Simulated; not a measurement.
# H₂Br (doublet): wave-function methods side by side at distance Br1–H2 along a hydrogen transfer = 2.058 Å, cc-pVDZ

How much of the correlation energy of H₂Br (doublet) does each wave-function method recover here?

Method: cc-pVDZ, core rule «outside noble gas», up to 14 orbitals frozen; program: unnamed code, Gaussian basis.

Plan: UHF; CCSD(T) on ROHF; CCSD(T) on UHF; BCCD(T) on ROHF; CISD; CCSDT(Q) on ROHF; CCSDT(Q) on UHF; CISDTQ; CCSDTQ on ROHF; CCSDTQ on UHF; CASSCF and MRCISD+Q, 3 electrons in 3 orbitals; CASSCF and NEVPT2, 3 electrons in 3 orbitals; CASSCF and MRCISD+Q, 9 electrons in 6 orbitals; CASSCF and NEVPT2, 9 electrons in 6 orbitals; Full CI.

1 further run of the same task is left out (for a known fault of the program).

**1. The geometry**

The geometry derives from fragments relaxed apart (PBE0/def2-TZVP) and kept rigid, so it is no stationary point. A hydrogen atom is moved between rigid fragments. No spin-orbit coupling is included. The filled d shell of Br may be among the frozen orbitals whatever the setting's name suggests; the logs give the count.

3 atoms, charge 0, spin multiplicity 2.

Atoms are counted from 1 here; the program's logs count them from 0.

Bond lengths: H2–H3 0.745 Å.

In the tables R marks a restricted open-shell determinant and U an unrestricted one; 'pair' is the active space of 3 electrons in 3 orbitals; 'valence' is the active space of 9 electrons in 6 orbitals; energies count from the table's Hartree-Fock row.

**2. UHF**

Input file in.yaml:

```yaml
crystal:
  periodic: [false, false, false]
  atoms:
    - {symbol: Br, position_ang: [0.000000, 0.000000, -1.620333]}
    - {symbol: H, position_ang: [0.000000, 0.000000, 0.437667]}
    - {symbol: H, position_ang: [0.000000, 0.000000, 1.182667]}
basis:
  gaussian: {orbitals: cc-pVDZ}
magnetization: {spin_polarized: true, initial_magnetization: 1}
hamiltonian: {xc: hf}
output: {orbitals: {seedname: orbitals}}
```

The run is started by

```
$ dft run in.yaml --threads 1 --pin off --events-out ev --progress --plain --max-ram 4096MiB --backend cpu
```

What it wrote:

```text
Functional definition: HF
  name "HF"
  cite "Fock, Z. Phys. 61, 126 (1930) doi:10.1007/BF01340294"
  parent pbe
  exchange = exact_x
  correlation = 0
401 factors; integrals over basis functions are off by at most 1.4e-3 eV
mean field evaluation 1: about -70027.3920 eV, gradient 6.5e0 eV
mean field evaluation 2: about -70027.3923 eV, gradient 6.5e0 eV
mean field evaluation 4: about -70028.0305 eV, gradient 7.9e-1 eV
mean field evaluation 8: about -70028.0430 eV, gradient 2.3e-3 eV
mean field evaluation 16: about -70027.9105 eV, gradient 3.3e-1 eV
mean field evaluation 32: about -70027.9480 eV, gradient 1.6e0 eV
mean field -70028.04300681 eV, -2573.4831137878 hartree, gradient 1.5e-5 eV, S^2 0.759902; 3 other end points of the search recorded, 0 dependent functions left out
reference -70028.04300681 eV, -2573.4831137878 hartree; 19, 18 occupied and 18, 19 virtual orbitals, 401 factors
Total energy: -70028.04300681 eV, -2573.4831137878 hartree
```

It took 0.97 s on 1 thread of AMD EPYC 7R13, shared host.

From the report: ⟨S²⟩ of the determinant 0.760 (pure doublet: 0.75).

**3. CCSD(T) on ROHF**

in.yaml: that of step 2 with these lines changed.

```diff
@@ -8,4 +8,3 @@
   gaussian: {orbitals: cc-pVDZ}
-magnetization: {spin_polarized: true, initial_magnetization: 1}
-hamiltonian: {xc: hf}
-output: {orbitals: {seedname: orbitals}}
+magnetization: {spin_polarized: false, initial_magnetization: 1}
+correlation: {method: ccsd_t, electrons: outside_noble_gas}
```

Launched as before.

What it wrote, shortened:

```text
Functional definition: HF
  name "HF"
  cite "Fock, Z. Phys. 61, 126 (1930) doi:10.1007/BF01340294"
  parent pbe
[...]
401 factors; integrals over basis functions are off by at most 1.4e-3 eV
[...]
mean field -70027.93175938 eV, -2573.4790255204 hartree, gradient 1.5e-6 eV, S^2 0.750000; 7 other end points of the search recorded, 0 dependent functions left out
[...]
determinant -70027.93175938 eV, -2573.4790255204 hartree, with singles and doubles -70031.99900675 eV, -2573.6284941043 hartree
determinant -70027.63537390 eV, -2573.4681335549 hartree, with singles and doubles -70031.66961575 eV, -2573.6163892083 hartree
determinant -70027.93175938 eV, -2573.4790255204 hartree, with singles and doubles -70031.99903356 eV, -2573.6284950893 hartree
determinant -70027.63537390 eV, -2573.4681335549 hartree, with singles and doubles -70031.66961899 eV, -2573.6163893272 hartree
14 core orbitals not correlated: weight in the atoms' cores, before any rotation towards them, 1.000 or more for the frozen orbitals, at most 0.000 for the correlated occupied ones
reference -70027.93175938 eV, -2573.4790255204 hartree; 5, 4 occupied and 18, 19 virtual orbitals, 401 factors
second order -3.41437722 eV of doubles, -0.06880241 eV of singles
cycle   1  -4.06727464 eV  change   -4.7e-7 eV  update   7.3e-7
perturbative correction -0.03567389 eV, -0.0013109913 hartree
Total energy: -70032.03470792 eV, -2573.6298060978 hartree
```

Run time: 2.3 s. Hardware: 1 thread of AMD EPYC 7R13, shared host.

From the report: correlation -4.1029 eV; T1 0.014; largest double amplitude 0.04.

**4. CCSD(T) on UHF**

in.yaml: that of step 3 with these lines changed.

```diff
@@ -8,3 +8,3 @@
   gaussian: {orbitals: cc-pVDZ}
-magnetization: {spin_polarized: false, initial_magnetization: 1}
+magnetization: {spin_polarized: true, initial_magnetization: 1}
 correlation: {method: ccsd_t, electrons: outside_noble_gas}
```

Launched as before.

What it wrote, shortened:

```text
Functional definition: HF
  name "HF"
  cite "Fock, Z. Phys. 61, 126 (1930) doi:10.1007/BF01340294"
  parent pbe
[...]
401 factors; integrals over basis functions are off by at most 1.4e-3 eV
[...]
mean field -70028.04300681 eV, -2573.4831137878 hartree, gradient 2.3e-6 eV, S^2 0.759902; 7 other end points of the search recorded, 0 dependent functions left out
determinant -70028.04300681 eV, -2573.4831137878 hartree, with singles and doubles -70032.00297238 eV, -2573.6286398386 hartree
determinant -70027.73096198 eV, -2573.4716463517 hartree, with singles and doubles -70031.67380630 eV, -2573.6165432081 hartree
determinant -70028.04300681 eV, -2573.4831137878 hartree, with singles and doubles -70032.00296846 eV, -2573.6286396943 hartree
determinant -70027.73096198 eV, -2573.4716463517 hartree, with singles and doubles -70031.67380566 eV, -2573.6165431846 hartree
14 core orbitals not correlated: weight in the atoms' cores, before any rotation towards them, 1.000 or more for the frozen orbitals, at most 0.000 for the correlated occupied ones
reference -70028.04300681 eV, -2573.4831137878 hartree; 5, 4 occupied and 18, 19 virtual orbitals, 401 factors
second order -3.36009728 eV of doubles, -0.00000000 eV of singles
cycle   1  -3.95996229 eV  change   -6.4e-7 eV  update   7.7e-7
perturbative correction -0.03384953 eV, -0.0012439473 hartree
Total energy: -70032.03681862 eV, -2573.6298836650 hartree
```

Wall time 4.2 s (1 thread of AMD EPYC 7R13, shared host).

From the report: ⟨S²⟩ of the determinant 0.760 (pure doublet: 0.75); correlation -3.9938 eV; T1 0.008; largest double amplitude 0.04.

**5. BCCD(T) on ROHF**

in.yaml: that of step 4 with these lines changed.

```diff
@@ -8,3 +8,3 @@
   gaussian: {orbitals: cc-pVDZ}
-magnetization: {spin_polarized: true, initial_magnetization: 1}
-correlation: {method: ccsd_t, electrons: outside_noble_gas}
+magnetization: {spin_polarized: false, initial_magnetization: 1}
+correlation: {method: bccd_t, electrons: outside_noble_gas}
```

Same command.

What it wrote, shortened:

```text
Functional definition: HF
  name "HF"
  cite "Fock, Z. Phys. 61, 126 (1930) doi:10.1007/BF01340294"
  parent pbe
[...]
401 factors; integrals over basis functions are off by at most 1.4e-3 eV
[...]
mean field -70027.93175938 eV, -2573.4790255204 hartree, gradient 1.5e-6 eV, S^2 0.750000; 7 other end points of the search recorded, 0 dependent functions left out
[...]
determinant -70027.93175938 eV, -2573.4790255204 hartree, with singles and doubles -70031.99900675 eV, -2573.6284941043 hartree
determinant -70027.63537390 eV, -2573.4681335549 hartree, with singles and doubles -70031.66961575 eV, -2573.6163892083 hartree
determinant -70027.93175938 eV, -2573.4790255204 hartree, with singles and doubles -70031.99903356 eV, -2573.6284950893 hartree
determinant -70027.63537390 eV, -2573.4681335549 hartree, with singles and doubles -70031.66961899 eV, -2573.6163893272 hartree
14 core orbitals not correlated: weight in the atoms' cores, before any rotation towards them, 1.000 or more for the frozen orbitals, at most 0.000 for the correlated occupied ones
reference -70027.93175938 eV, -2573.4790255204 hartree; 5, 4 occupied and 18, 19 virtual orbitals, 401 factors
second order -3.41437722 eV of doubles, -0.06880241 eV of singles
cycle   1  -4.06866893 eV  change   -1.4e-3 eV  update   1.9e-3
[...]
cycle   7  -4.06759625 eV  change   -2.2e-6 eV  update   4.2e-6
perturbative correction -0.03534748 eV, -0.0012989959 hartree
Total energy: -70032.03470312 eV, -2573.6298059216 hartree
```

It took 2.8 s on 1 thread of AMD EPYC 7R13, shared host.

From the report: correlation -4.1029 eV; largest double amplitude 0.04.

**6. CISD**

in.yaml: that of step 5 with these lines changed.

```diff
@@ -9,2 +9,2 @@
 magnetization: {spin_polarized: false, initial_magnetization: 1}
-correlation: {method: bccd_t, electrons: outside_noble_gas}
+correlation: {active_space: {ras: {orbitals: [4, 1, 18], electrons: 9, max_holes: 2, max_particles: 2}, fixed_orbitals: true}}
```

The command is unchanged.

What it wrote:

```text
Functional definition: HF
  name "HF"
  cite "Fock, Z. Phys. 61, 126 (1930) doi:10.1007/BF01340294"
  parent pbe
  exchange = exact_x
  correlation = 0
401 factors; integrals over basis functions are off by at most 1.4e-3 eV
mean field evaluation 1: about -70027.2985 eV, gradient 6.7e0 eV
mean field evaluation 2: about -70027.2987 eV, gradient 6.7e0 eV
mean field evaluation 4: about -70027.9229 eV, gradient 8.6e-1 eV
mean field evaluation 8: about -70027.9318 eV, gradient 7.9e-4 eV
mean field evaluation 16: about -70027.6354 eV, gradient 1.1e-6 eV
mean field evaluation 32: about -70027.9061 eV, gradient 7.2e-1 eV
mean field -70027.93175938 eV, -2573.4790255204 hartree, gradient 1.5e-6 eV, S^2 0.750000; 7 other end points of the search recorded, 0 dependent functions left out
reference -70027.93175938 eV, -2573.4790255204 hartree; 19, 18 occupied and 18, 19 virtual orbitals, 401 factors
state -70031.81649968 eV, -2573.6217870932 hartree
Total energy: -70031.81649968 eV, -2573.6217870932 hartree
```

Run time: 1.7 s. Hardware: 1 thread of AMD EPYC 7R13, shared host.

From the report: 3,800 determinants.

**7. CCSDT(Q) on ROHF**

in.yaml: that of step 6 with these lines changed.

```diff
@@ -9,2 +9,2 @@
 magnetization: {spin_polarized: false, initial_magnetization: 1}
-correlation: {active_space: {ras: {orbitals: [4, 1, 18], electrons: 9, max_holes: 2, max_particles: 2}, fixed_orbitals: true}}
+correlation: {method: ccsdt_q, electrons: outside_noble_gas}
```

Launched as before.

What it wrote, shortened:

```text
Functional definition: HF
  name "HF"
  cite "Fock, Z. Phys. 61, 126 (1930) doi:10.1007/BF01340294"
  parent pbe
[...]
641 factors; integrals over basis functions are off by at most 2.1e-7 eV
[...]
mean field -70027.93177965 eV, -2573.4790262651 hartree, gradient 1.5e-6 eV, S^2 0.750000; 7 other end points of the search recorded, 0 dependent functions left out
[...]
determinant -70027.93177965 eV, -2573.4790262651 hartree, with singles and doubles -70031.99901381 eV, -2573.6284943638 hartree
determinant -70027.63538917 eV, -2573.4681341160 hartree, with singles and doubles -70031.66961877 eV, -2573.6163893191 hartree
determinant -70027.93177965 eV, -2573.4790262651 hartree, with singles and doubles -70031.99904058 eV, -2573.6284953474 hartree
determinant -70027.63538917 eV, -2573.4681341160 hartree, with singles and doubles -70031.66962187 eV, -2573.6163894332 hartree
14 core orbitals not correlated: weight in the atoms' cores, before any rotation towards them, 1.000 or more for the frozen orbitals, at most 0.000 for the correlated occupied ones
reference -70027.93177965 eV, -2573.4790262651 hartree; 5, 4 occupied and 18, 19 virtual orbitals, 641 factors
second order -3.41437741 eV of doubles, -0.06880245 eV of singles
cycle   1  -3.93450014 eV  change   -4.5e-1 eV  update   4.3e-2
[...]
cycle  12  -4.10904058 eV  change   -4.4e-9 eV  update   4.2e-7
perturbative correction -0.00423156 eV, -0.0001555069 hartree
Total energy: -70032.04505178 eV, -2573.6301862279 hartree
```

It took 8 s on 1 thread of AMD EPYC 7R13, shared host.

From the report: correlation -4.1133 eV; T1 0.014; largest double amplitude 0.04.

**8. CCSDT(Q) on UHF**

in.yaml: that of step 7 with these lines changed.

```diff
@@ -8,3 +8,3 @@
   gaussian: {orbitals: cc-pVDZ}
-magnetization: {spin_polarized: false, initial_magnetization: 1}
+magnetization: {spin_polarized: true, initial_magnetization: 1}
 correlation: {method: ccsdt_q, electrons: outside_noble_gas}
```

Launched as before.

What it wrote, shortened:

```text
Functional definition: HF
  name "HF"
  cite "Fock, Z. Phys. 61, 126 (1930) doi:10.1007/BF01340294"
  parent pbe
[...]
641 factors; integrals over basis functions are off by at most 2.1e-7 eV
[...]
mean field -70028.04302712 eV, -2573.4831145343 hartree, gradient 2.7e-6 eV, S^2 0.759902; 7 other end points of the search recorded, 0 dependent functions left out
determinant -70028.04302712 eV, -2573.4831145343 hartree, with singles and doubles -70032.00297914 eV, -2573.6286400869 hartree
determinant -70027.73097761 eV, -2573.4716469265 hartree, with singles and doubles -70031.67380927 eV, -2573.6165433172 hartree
determinant -70028.04302712 eV, -2573.4831145343 hartree, with singles and doubles -70032.00297537 eV, -2573.6286399484 hartree
determinant -70027.73097761 eV, -2573.4716469265 hartree, with singles and doubles -70031.67380863 eV, -2573.6165432938 hartree
14 core orbitals not correlated: weight in the atoms' cores, before any rotation towards them, 1.000 or more for the frozen orbitals, at most 0.000 for the correlated occupied ones
reference -70028.04302712 eV, -2573.4831145343 hartree; 5, 4 occupied and 18, 19 virtual orbitals, 641 factors
second order -3.36009738 eV of doubles, -0.00000000 eV of singles
cycle   1  -3.81859682 eV  change   -4.6e-1 eV  update   4.4e-2
[...]
cycle  12  -3.99979674 eV  change    4.5e-7 eV  update   4.0e-7
perturbative correction -0.00413424 eV, -0.0001519304 hartree
Total energy: -70032.04695810 eV, -2573.6302562837 hartree
```

Run time: 6.5 s. Hardware: 1 thread of AMD EPYC 7R13, shared host.

From the report: ⟨S²⟩ of the determinant 0.760 (pure doublet: 0.75); correlation -4.0039 eV; T1 0.008; largest double amplitude 0.04.

**9. CISDTQ**

in.yaml: that of step 8 with these lines changed.

```diff
@@ -8,3 +8,3 @@
   gaussian: {orbitals: cc-pVDZ}
-magnetization: {spin_polarized: true, initial_magnetization: 1}
-correlation: {method: ccsdt_q, electrons: outside_noble_gas}
+magnetization: {spin_polarized: false, initial_magnetization: 1}
+correlation: {active_space: {ras: {orbitals: [4, 1, 18], electrons: 9, max_holes: 4, max_particles: 4}, fixed_orbitals: true}}
```

The run is started by

```
$ dft run in.yaml --threads 2 --pin off --events-out ev --progress --plain --max-ram 24576MiB --backend cuda --devices 0, --max-vram 18GiB
```

What it wrote:

```text
Functional definition: HF
  name "HF"
  cite "Fock, Z. Phys. 61, 126 (1930) doi:10.1007/BF01340294"
  parent pbe
  exchange = exact_x
  correlation = 0
401 factors; integrals over basis functions are off by at most 1.4e-3 eV
mean field evaluation 1: about -70027.2985 eV, gradient 6.7e0 eV
mean field evaluation 2: about -70027.2987 eV, gradient 6.7e0 eV
mean field evaluation 4: about -70027.9227 eV, gradient 8.6e-1 eV
mean field evaluation 8: about -70027.9318 eV, gradient 7.9e-4 eV
mean field evaluation 16: about -70027.6354 eV, gradient 1.1e-6 eV
mean field evaluation 32: about -70027.9061 eV, gradient 7.2e-1 eV
mean field -70027.93175938 eV, -2573.4790255204 hartree, gradient 1.5e-6 eV, S^2 0.750000; 7 other end points of the search recorded, 0 dependent functions left out
reference -70027.93175938 eV, -2573.4790255204 hartree; 19, 18 occupied and 18, 19 virtual orbitals, 401 factors
state -70032.03995450 eV, -2573.6299989061 hartree
Total energy: -70032.03995450 eV, -2573.6299989061 hartree
```

Run time: 18 s. Hardware: 1 × H100 (card shared with other runs) with 2 threads of AMD EPYC 7R13, shared host; peak host memory 0.78 GiB.

From the report: 937,310 determinants.

**10. CCSDTQ on ROHF**

in.yaml: that of step 9 with these lines changed.

```diff
@@ -9,2 +9,2 @@
 magnetization: {spin_polarized: false, initial_magnetization: 1}
-correlation: {active_space: {ras: {orbitals: [4, 1, 18], electrons: 9, max_holes: 4, max_particles: 4}, fixed_orbitals: true}}
+correlation: {method: ccsdtq, electrons: outside_noble_gas}
```

Same command.

What it wrote, shortened:

```text
Functional definition: HF
  name "HF"
  cite "Fock, Z. Phys. 61, 126 (1930) doi:10.1007/BF01340294"
  parent pbe
[...]
641 factors; integrals over basis functions are off by at most 2.1e-7 eV
[...]
mean field -70027.93177965 eV, -2573.4790262651 hartree, gradient 1.5e-6 eV, S^2 0.750000; 7 other end points of the search recorded, 0 dependent functions left out
[...]
determinant -70027.93177965 eV, -2573.4790262651 hartree, with singles and doubles -70031.99901292 eV, -2573.6284943309 hartree
determinant -70027.63538917 eV, -2573.4681341160 hartree, with singles and doubles -70031.66961823 eV, -2573.6163892995 hartree
determinant -70027.93177965 eV, -2573.4790262651 hartree, with singles and doubles -70031.99903953 eV, -2573.6284953090 hartree
determinant -70027.63538917 eV, -2573.4681341160 hartree, with singles and doubles -70031.66962139 eV, -2573.6163894155 hartree
14 core orbitals not correlated: weight in the atoms' cores, before any rotation towards them, 1.000 or more for the frozen orbitals, at most 0.000 for the correlated occupied ones
reference -70027.93177965 eV, -2573.4790262651 hartree; 5, 4 occupied and 18, 19 virtual orbitals, 641 factors
second order -3.41437741 eV of doubles, -0.06880245 eV of singles
cycle   1  -3.93450115 eV  change   -4.5e-1 eV  update   4.3e-2
[...]
cycle  12  -4.11363754 eV  change   -6.3e-7 eV  update   8.8e-7
Total energy: -70032.04541718 eV, -2573.6301996562 hartree
```

Run time: 33 s. Hardware: 1 × H100 (card shared with other runs) with 2 threads of AMD EPYC 7R13, shared host; peak host memory 0.84 GiB.

From the report: correlation -4.1136 eV; T1 0.014; largest double amplitude 0.04.

**11. CCSDTQ on UHF**

in.yaml: that of step 10 with these lines changed.

```diff
@@ -8,3 +8,3 @@
   gaussian: {orbitals: cc-pVDZ}
-magnetization: {spin_polarized: false, initial_magnetization: 1}
+magnetization: {spin_polarized: true, initial_magnetization: 1}
 correlation: {method: ccsdtq, electrons: outside_noble_gas}
```

The command is unchanged.

What it wrote, shortened:

```text
Functional definition: HF
  name "HF"
  cite "Fock, Z. Phys. 61, 126 (1930) doi:10.1007/BF01340294"
  parent pbe
[...]
641 factors; integrals over basis functions are off by at most 2.1e-7 eV
[...]
mean field -70028.04302712 eV, -2573.4831145343 hartree, gradient 2.7e-6 eV, S^2 0.759902; 7 other end points of the search recorded, 0 dependent functions left out
determinant -70028.04302712 eV, -2573.4831145343 hartree, with singles and doubles -70032.00297861 eV, -2573.6286400673 hartree
determinant -70027.73097761 eV, -2573.4716469265 hartree, with singles and doubles -70031.67380856 eV, -2573.6165432912 hartree
determinant -70028.04302712 eV, -2573.4831145343 hartree, with singles and doubles -70032.00297463 eV, -2573.6286399210 hartree
determinant -70027.73097761 eV, -2573.4716469265 hartree, with singles and doubles -70031.67380775 eV, -2573.6165432613 hartree
14 core orbitals not correlated: weight in the atoms' cores, before any rotation towards them, 1.000 or more for the frozen orbitals, at most 0.000 for the correlated occupied ones
reference -70028.04302712 eV, -2573.4831145343 hartree; 5, 4 occupied and 18, 19 virtual orbitals, 641 factors
second order -3.36009738 eV of doubles, -0.00000000 eV of singles
cycle   1  -3.81859784 eV  change   -4.6e-1 eV  update   4.4e-2
[...]
cycle  12  -4.00433860 eV  change    2.0e-7 eV  update   8.4e-7
Total energy: -70032.04736572 eV, -2573.6302712637 hartree
```

Wall time 31 s (1 × H100 (card shared with other runs) with 2 threads of AMD EPYC 7R13, shared host); peak host memory 0.84 GiB.

From the report: ⟨S²⟩ of the determinant 0.760 (pure doublet: 0.75); correlation -4.0043 eV; T1 0.008; largest double amplitude 0.04.

[end of part 1 of 2]
